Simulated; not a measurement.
# HfB(111) (Fm-3m bulk, slab 13 Å thick): what a tunnelling microscope would see

Aim: relax HfB(111) (Fm-3m bulk, slab 13 Å thick), then simulate its STM images at several biases.

Program: an electronic-structure code. Level of theory: DFT PBE, scalar-relativistic, plane waves, PAW. These are calculated values, not measurements.

## (1) Starting point

The structure is trigonal, space group P3m1 (No. 156). The conventional cell has a = 3.267 Å, b = 3.267 Å, c = 29.003 Å, α = 90.00°, β = 90.00°, γ = 120.00°. Hf (site symmetry 3m) is surrounded by 3 B at 2.31 Å. B (site symmetry 3m) is surrounded by 6 Hf at 2.31 Å. Hf (site symmetry 3m) is surrounded by 6 B at 2.31 Å. Only part of the 10 independent sites is listed.

Structure file:

```cif
data_structure
_symmetry_space_group_name_H-M 'P 1'
_symmetry_Int_Tables_number 1
_cell_length_a 3.2668
_cell_length_b 3.2668
_cell_length_c 29.0031
_cell_angle_alpha 90.000
_cell_angle_beta 90.000
_cell_angle_gamma 120.000
_cell_volume 268.06
loop_
_atom_site_label
_atom_site_type_symbol
_atom_site_fract_x
_atom_site_fract_y
_atom_site_fract_z
_atom_site_occupancy
Hf1 Hf 0.33333 0.66667 0.29307 1
B1 B 0.66667 0.33333 0.33906 1
Hf2 Hf 0.00000 0.00000 0.38504 1
B2 B 0.33333 0.66667 0.43102 1
Hf3 Hf 0.66667 0.33333 0.47701 1
B3 B 0.00000 0.00000 0.52299 1
Hf4 Hf 0.33333 0.66667 0.56898 1
B4 B 0.66667 0.33333 0.61496 1
Hf5 Hf 0.00000 0.00000 0.66094 1
B5 B 0.33333 0.66667 0.70693 1
```

Slab cut from the bulk at the bulk's listed lattice constants, lower half held.

## (2) Relaxing the atoms

input.yaml reads:

```yaml
crystal:
  lattice:
    - [3.26683333, 0.0, 0.0]
    - [-1.63341666, 2.82916065, 0.0]
    - [0.0, 0.0, 29.0031122337]
  atoms:
    - { symbol: Hf, position: [0.33333333, 0.66666667, 0.2930719963] }
    - { symbol: B, position: [0.66666667, 0.33333333, 0.3390559971] }
    - { symbol: Hf, position: [0.0, 0.0, 0.3850399979] }
    - { symbol: B, position: [0.33333333, 0.66666667, 0.4310239988] }
    - { symbol: Hf, position: [0.66666667, 0.33333333, 0.4770079996] }
    - { symbol: B, position: [0.0, 0.0, 0.5229920004] }
    - { symbol: Hf, position: [0.33333333, 0.66666667, 0.5689760012] }
    - { symbol: B, position: [0.66666667, 0.33333333, 0.6149600021] }
    - { symbol: Hf, position: [0.0, 0.0, 0.6609440029] }
    - { symbol: B, position: [0.33333333, 0.66666667, 0.7069280037] }
basis:
  ecutwfc: 420.0
  fft_grid_basis: typed
kpoints:
  mp_grid: { grid: [9, 9, 1] }
hamiltonian:
  xc: pbe
  pseudopotentials: { kind: paw }
scf:
  occupations: { method: gaussian, width: 0.1 }
output:
  forces: true
  eigenvalues: true
efield:
  axis: 3
  dipole_correction: true
  ramp_width: 0.04
relax:
  adjacent_minimum: "off"
  f_tol: 0.04
  max_steps: 40
  constraints: [{ sites: [0, 1, 2, 3, 4] }]
```

Started as:

```console
> dft run input.yaml --threads 1 --pin off --max-ram 2211MiB --backend cpu --events-out ev --progress --plain --runs-dir out
```

What it wrote:

```text
Warning: RAYON_NUM_THREADS=1 ignored (pool sized by the plan → 1); use --threads N
Engine: dft, aarch64-unknown-linux-gnu
Pseudopotentials: kind: paw
Pseudopotential: Hf, paw, valence charge 26, recommended cutoff 420 eV (normal), Hf.paw
Pseudopotential: B, paw, valence charge 3, recommended cutoff 420 eV (normal), B.paw
Functional definition: PBE
  parameter kappa = 0.804
  parameter beta = 0.06672455060314922
  exchange = pbe_x(kappa = kappa, mu = beta*pi^2/3)
  correlation = pbe_c(beta = beta)
Crystal: 10 atoms, lattice volume = 268.058 Å³
Basis set: ecut = 420 eV, 5329 PW (Γ), exchange–correlation on 48×48×400 points (8 copies of the dense FFT grid, shifted against one another)
Bands: 87, of which v1, the nominal top of the filled ones, is band 73 counted from 1 (72 counted from 0)
Symmetry: 6 space group operations
Space group: P3m1 (ITA 156), of the structure as read, at distance tolerance 6.4e-5 Å
k-points: 12 of 81 (time reversal used)
Non-local potential: Hf, projectors of the file, l = 0: 3, l = 1: 2, l = 2: 2, l = 3: 3
Non-local potential: B, projectors of the file, l = 0: 2, l = 1: 2, l = 2: 1
PAW form: soft (Blöchl's): semilocal exchange-correlation on the pseudo side does not see the compensation charge
PAW one-centre angular grid: Hf, 590 points (default); XC on 64 Gauss nodes
PAW one-centre angular grid: B, 110 points (default); XC on 64 Gauss nodes
Initial density: superposition of atomic densities (neutral atoms: chi_scale 0, normalization atom), corrected by the library's trained network
Initial wavefunctions: pseudopotential atomic-orbital guess
Functional: x = pbe(κ = 0.804, μ = 0.2195149727645171), c = pbe(β = 0.06672455060314922)
SCF iter   1: F=—  HF=-79385.584054 eV  |F-HF|=—  |Δ(HF+E_count)|=         —  Δρ=1.13e-2  dr2=2.37e1  ethr=1.77e-3  p=-0.021 e·Å  D=-1.42e-2 V/Å  ΔV_dip=0.41 eV  dr2_dipole=1.82e1  V_vac-E_F(+/−)=5.14/4.73 eV  ⟨swp⟩=6.2  Hψ=3782  notcnv=0  defer=14
efield: sawtooth ramp at fractional position 0.9800 (placed from the atoms, in the widest stretch of the axis that holds none; the zero of the levels goes with the place), width 0.0400; the density the first Hamiltonian is built on has a dipole p = -0.021 e·Å; the dipole correction subtracts the counter field D = -1.42e-2 V/Å, which shifts the + side's vacuum level by +0.41 eV against the − side's; the planar-averaged density in the ramp window peaks in size at 9.8e-5 e/Å³
preconditioner: auto → LDOS  [metal: Δε(μ)=0.032 eV  Ē_g=16.105 eV  σ=0.100 eV  W_gap=0.18  n_scr=76 (ndim 8)  ℏωp=26.4 eV  f_vac=0.479  D(μ)=8.74/eV (n_scr^D=76)  β→1.0]
SCF iter   2: F=—  HF=-79385.393351 eV  |F-HF|=—  |Δ(HF+E_count)|=   1.91e-1  Δρ=1.19e-2  dr2=1.37e1  ethr=1.77e-3  p=-0.102 e·Å  D=-6.86e-2 V/Å  ΔV_dip=1.99 eV  dr2_dipole=8.58e0  V_vac-E_F(+/−)=5.52/3.53 eV  ⟨swp⟩=2.8  Hψ=1414  notcnv=0  defer=98
SCF iter   3: F=—  HF=-79385.200143 eV  |F-HF|=—  |Δ(HF+E_count)|=   1.93e-1  Δρ=2.76e-3  dr2=2.17e-1  ethr=1.77e-3  p=-0.074 e·Å  D=-4.98e-2 V/Å  ΔV_dip=1.45 eV  dr2_dipole=1.46e-3  V_vac-E_F(+/−)=5.43/3.98 eV  ⟨swp⟩=2.1  Hψ=1053  notcnv=0  defer=98
SCF iter   4: F=—  HF=-79385.185488 eV  |F-HF|=—  |Δ(HF+E_count)|=   1.47e-2  Δρ=1.54e-3  dr2=1.42e-1  ethr=1.50e-4  p=-0.070 e·Å  D=-4.72e-2 V/Å  ΔV_dip=1.37 eV  dr2_dipole=6.82e-2  V_vac-E_F(+/−)=5.47/4.10 eV  ⟨swp⟩=2.0  Hψ=1493  notcnv=0  defer=93
SCF iter   5: F=—  HF=-79385.181881 eV  |F-HF|=—  |Δ(HF+E_count)|=   3.61e-3  Δρ=4.90e-4  dr2=5.90e-3  ethr=9.78e-5  p=-0.064 e·Å  D=-4.34e-2 V/Å  ΔV_dip=1.26 eV  dr2_dipole=1.47e-3  V_vac-E_F(+/−)=5.44/4.18 eV  ⟨swp⟩=1.2  Hψ=952  notcnv=0  defer=93
SCF iter   6: F=—  HF=-79385.181800 eV  |F-HF|=—  |Δ(HF+E_count)|=   8.12e-5  Δρ=2.13e-4  dr2=3.35e-3  ethr=4.07e-6  p=-0.062 e·Å  D=-4.20e-2 V/Å  ΔV_dip=1.22 eV  dr2_dipole=2.16e-3  V_vac-E_F(+/−)=5.43/4.21 eV  ⟨swp⟩=2.1  Hψ=1627  notcnv=0  defer=93
SCF iter   7: F=—  HF=-79385.181768 eV  |F-HF|=—  |Δ(HF+E_count)|=   3.24e-5  Δρ=1.41e-4  dr2=2.33e-3  ethr=2.31e-6  p=-0.063 e·Å  D=-4.23e-2 V/Å  ΔV_dip=1.23 eV  dr2_dipole=1.53e-3  V_vac-E_F(+/−)=5.43/4.21 eV  ⟨swp⟩=1.1  Hψ=963  notcnv=0  defer=92
SCF iter   8: F=—  HF=-79385.181737 eV  |F-HF|=—  |Δ(HF+E_count)|=   3.12e-5  Δρ=5.42e-5  dr2=3.23e-4  ethr=1.61e-6  p=-0.063 e·Å  D=-4.25e-2 V/Å  ΔV_dip=1.23 eV  dr2_dipole=2.31e-4  V_vac-E_F(+/−)=5.43/4.20 eV  ⟨swp⟩=1.2  Hψ=974  notcnv=0  defer=92
SCF iter   9: F=-79385.181693 eV  HF=-79385.181730 eV  |F-HF|=3.72e-5  |Δ(HF+E_count)|=   6.51e-6  Δρ=1.79e-5  dr2=2.23e-5  ethr=2.76e-8  p=-0.063 e·Å  D=-4.26e-2 V/Å  ΔV_dip=1.24 eV  dr2_dipole=1.58e-5  V_vac-E_F(+/−)=5.43/4.20 eV  ⟨swp⟩=15.8  Hψ=6204  notcnv=0
SCF 1 converged in 9 iterations: F = -79385.181693 eV  dr2 = 2.23e-5
relax step   1: F+E_penalty+E_count = -79385.18169295 eV  Δ(F+E_penalty+E_count) = +0.000e0 eV  max|allowed force component| = 7.567e-1 eV/Å  Δτ_max = 0.0000 Å  (9 SCF iters, dr2 threshold 4.00e-5 eV, accepted)
[... 13 lines left out ...]
relax step   2: F+E_penalty+E_count = -79385.42258741 eV  Δ(F+E_penalty+E_count) = -2.409e-1 eV  max|allowed force component| = 5.716e-1 eV/Å  Δτ_max = 0.1985 Å  (8 SCF iters, dr2 threshold 3.58e-5 eV, accepted)
[... 11 lines left out ...]
relax step   3: F+E_penalty+E_count = -79385.56094901 eV  Δ(F+E_penalty+E_count) = -1.384e-1 eV  max|allowed force component| = 4.042e-1 eV/Å  Δτ_max = 0.1956 Å  (8 SCF iters, dr2 threshold 2.04e-5 eV, accepted)
[... 11 lines left out ...]
relax step   4: F+E_penalty+E_count = -79385.62633976 eV  Δ(F+E_penalty+E_count) = -6.539e-2 eV  max|allowed force component| = 8.001e-2 eV/Å  Δτ_max = 0.2000 Å  (7 SCF iters, dr2 threshold 8.17e-5 eV, accepted)
[... 12 lines left out ...]
relax step   5: F+E_penalty+E_count = -79385.63050997 eV  Δ(F+E_penalty+E_count) = -4.170e-3 eV  max|allowed force component| = 2.151e-2 eV/Å  Δτ_max = 0.0568 Å  (9 SCF iters, accepted)
SCF converged after 9 iterations
Free energy (F): -79385.630510 eV
Harris-Foulkes:  -79385.630510 eV  (|F-HF|=1.59e-8)
Internal energy: -79385.602565 eV  (E = F + TS)
E sigma→0 (E₀):  -79385.616538 eV
Entropy (-TS):   -0.027945 eV (-2.794 meV/atom)
Fermi energy:    6.794613 eV
Dipole field:    D = -0.041368 V/Å  (p = -0.061281 e·Å, saw-weighted, corrected)
Work function:   Φ+ = 5.4957 eV   Φ− = 4.2959 eV
Levels:          The Fermi level and band energies are counted from a zero that moves with the ramp; work functions are not
--- Per-component energies (eV) ---
  E_band       = -1340.657737
  E_kinetic    = 2362.218297
  E_local      = -298089.843724  (includes V_loc(G=0)·N_el)
  E_nonlocal   = -6151.583196
  E_hartree    = 147488.437404
  E_xc         = -1662.654592
  E_vxc        = -1524.124677  (∫ρ·V_xc dr)
  E_paw        = -35036.745550  (= ΣΔE_a)
  E_vpaw       = 7088.002896  (= ΣTr[D̂ρ^β])
  E_aug_tail   = -0.000020  (compensation charges beyond the density's cutoff)
  E_efield     = 0.001268  (sawtooth field / dipole correction)
  E_vefield    = -2.194372  (∫n·V_field dr)
  E_ewald      = 111704.567547
  E_smearing   = -0.027945  (= −TS)
  E_closure    = 0.000000  (closes the sum)
  Σ components = -79385.630510   (vs F -79385.630510, Δ=0.00e0)
--- Forces (eV/Å), atoms counted from 1 ---
  atom   1  Hf    -0.00000000     0.00000000    -0.08787844
  atom   2  B      0.00000000    -0.00000000    -1.52824537
  atom   3  Hf    -0.00000000    -0.00000000    -0.12953069
  atom   4  B      0.00000000     0.00000000     0.05207915
  atom   5  Hf    -0.00000000     0.00000000     1.67438162
  atom   6  B     -0.00000000     0.00000000    -0.00438042
  atom   7  Hf     0.00000000    -0.00000000     0.00447597
  atom   8  B      0.00000000    -0.00000000     0.02150902
  atom   9  Hf    -0.00000000     0.00000000    -0.01268387
  atom  10  B     -0.00000000     0.00000000     0.01032253
  max |Σ_I F_I| component: 4.95e-5 eV/Å
--- Band table (eV; the first three rows and the last of 12) ---
  k-point 0: bands = ["-54.8855", "-53.8172", "-53.5380", "-53.4251", "-53.2517", "-23.7260", "-23.3191", "-23.3191", "-22.6767", "-22.4321", "-22.3222", "-22.3222", "-22.2672", "-22.0391", "-22.0391", "-21.9915", "-21.9493", "-21.9493", "-21.8126", "-21.8126", "-4.8888", "-4.8542", "-4.8533", "-4.8533", "-4.8472", "-4.8472", "-4.7770", "-3.8307", "-3.8038", "-3.7971", "-3.7971", "-3.7699", "-3.7699", "-3.7396", "-3.5491", "-3.5240", "-3.5109", "-3.5109", "-3.4877", "-3.4877", "-3.4613", "-3.4384", "-3.4082", "-3.3974", "-3.3974", "-3.3716", "-3.3716", "-3.3427", "-3.2751", "-3.2330", "-3.2267", "-3.2267", "-3.1947", "-3.1947", "-3.1698", "-2.5634", "-2.0681", "-1.2179", "-0.1083", "1.0557", "2.2088", "3.6777", "5.0093", "5.6051", "5.6051", "6.1051", "6.2956", "6.2956", "6.6112", "6.9157", "6.9157", "7.8762", "7.9411", "7.9411", "8.7475", "8.7475", "9.0467", "9.8591", "9.8591", "10.0384", "10.0384", "10.4050", "10.4050", "10.7618", "10.7688", "11.2836", "11.2836"]
[... 3 lines left out ...]
--- Relaxed structure (5 steps of the walk, 5 accepted, 0 SCFs on fresh bases) ---
  F+E_penalty+E_count = -79385.63050997 eV   max|allowed force component| = 2.151e-2 eV/Å
  atoms:
    - { symbol: Hf, position: [0.3333333333333332, 0.6666666666666665, 0.2930719963] }
    - { symbol: B, position: [0.6666666666666665, 0.33333333333333326, 0.3390559971] }
    - { symbol: Hf, position: [-2.5905203863114697e-17, -3.8487731625114965e-17, 0.3850399979] }
    - { symbol: B, position: [0.3333333333333332, 0.6666666666666665, 0.4310239988] }
    - { symbol: Hf, position: [0.6666666666666665, 0.33333333333333326, 0.4770079996] }
    - { symbol: B, position: [-2.7516284904629242e-17, -3.738734281688453e-17, 0.5287929647096671] }
    - { symbol: Hf, position: [0.3333333333333332, 0.6666666666666665, 0.5789723989487983] }
    - { symbol: B, position: [0.6666666666666665, 0.33333333333333326, 0.6294855144793311] }
    - { symbol: Hf, position: [-3.044270223512139e-17, -3.5388562621657877e-17, 0.6772820178309162] }
    - { symbol: B, position: [0.3333333333333332, 0.6666666666666665, 0.7293695529086085] }
```

It took 5.5 min on 1 thread of Arm Neoverse N1, shared host; peak memory 0.58 GiB.

Step by step:

```
step  E - E(step 1) (eV/cell)  largest force component (eV/Å)
   1                   0.0000                          0.7567
   2                  -0.2409                          0.5716
   3                  -0.3793                          0.4042
   4                  -0.4446                          0.0800
   5                  -0.4488                          0.0215
```

Step 1 is the start.

The cell repeats along c, and a dipole correction in the vacuum removes the field between the copies.

Atoms 1, 2, 3, 4, 5 (counted from 1; the input counts from 0) are held at their places.

This gives work function 5.50 eV (top face), 4.30 eV (bottom face); dipole along +c -0.061 e·Å per cell.

(Continued in part 2 of 2.)
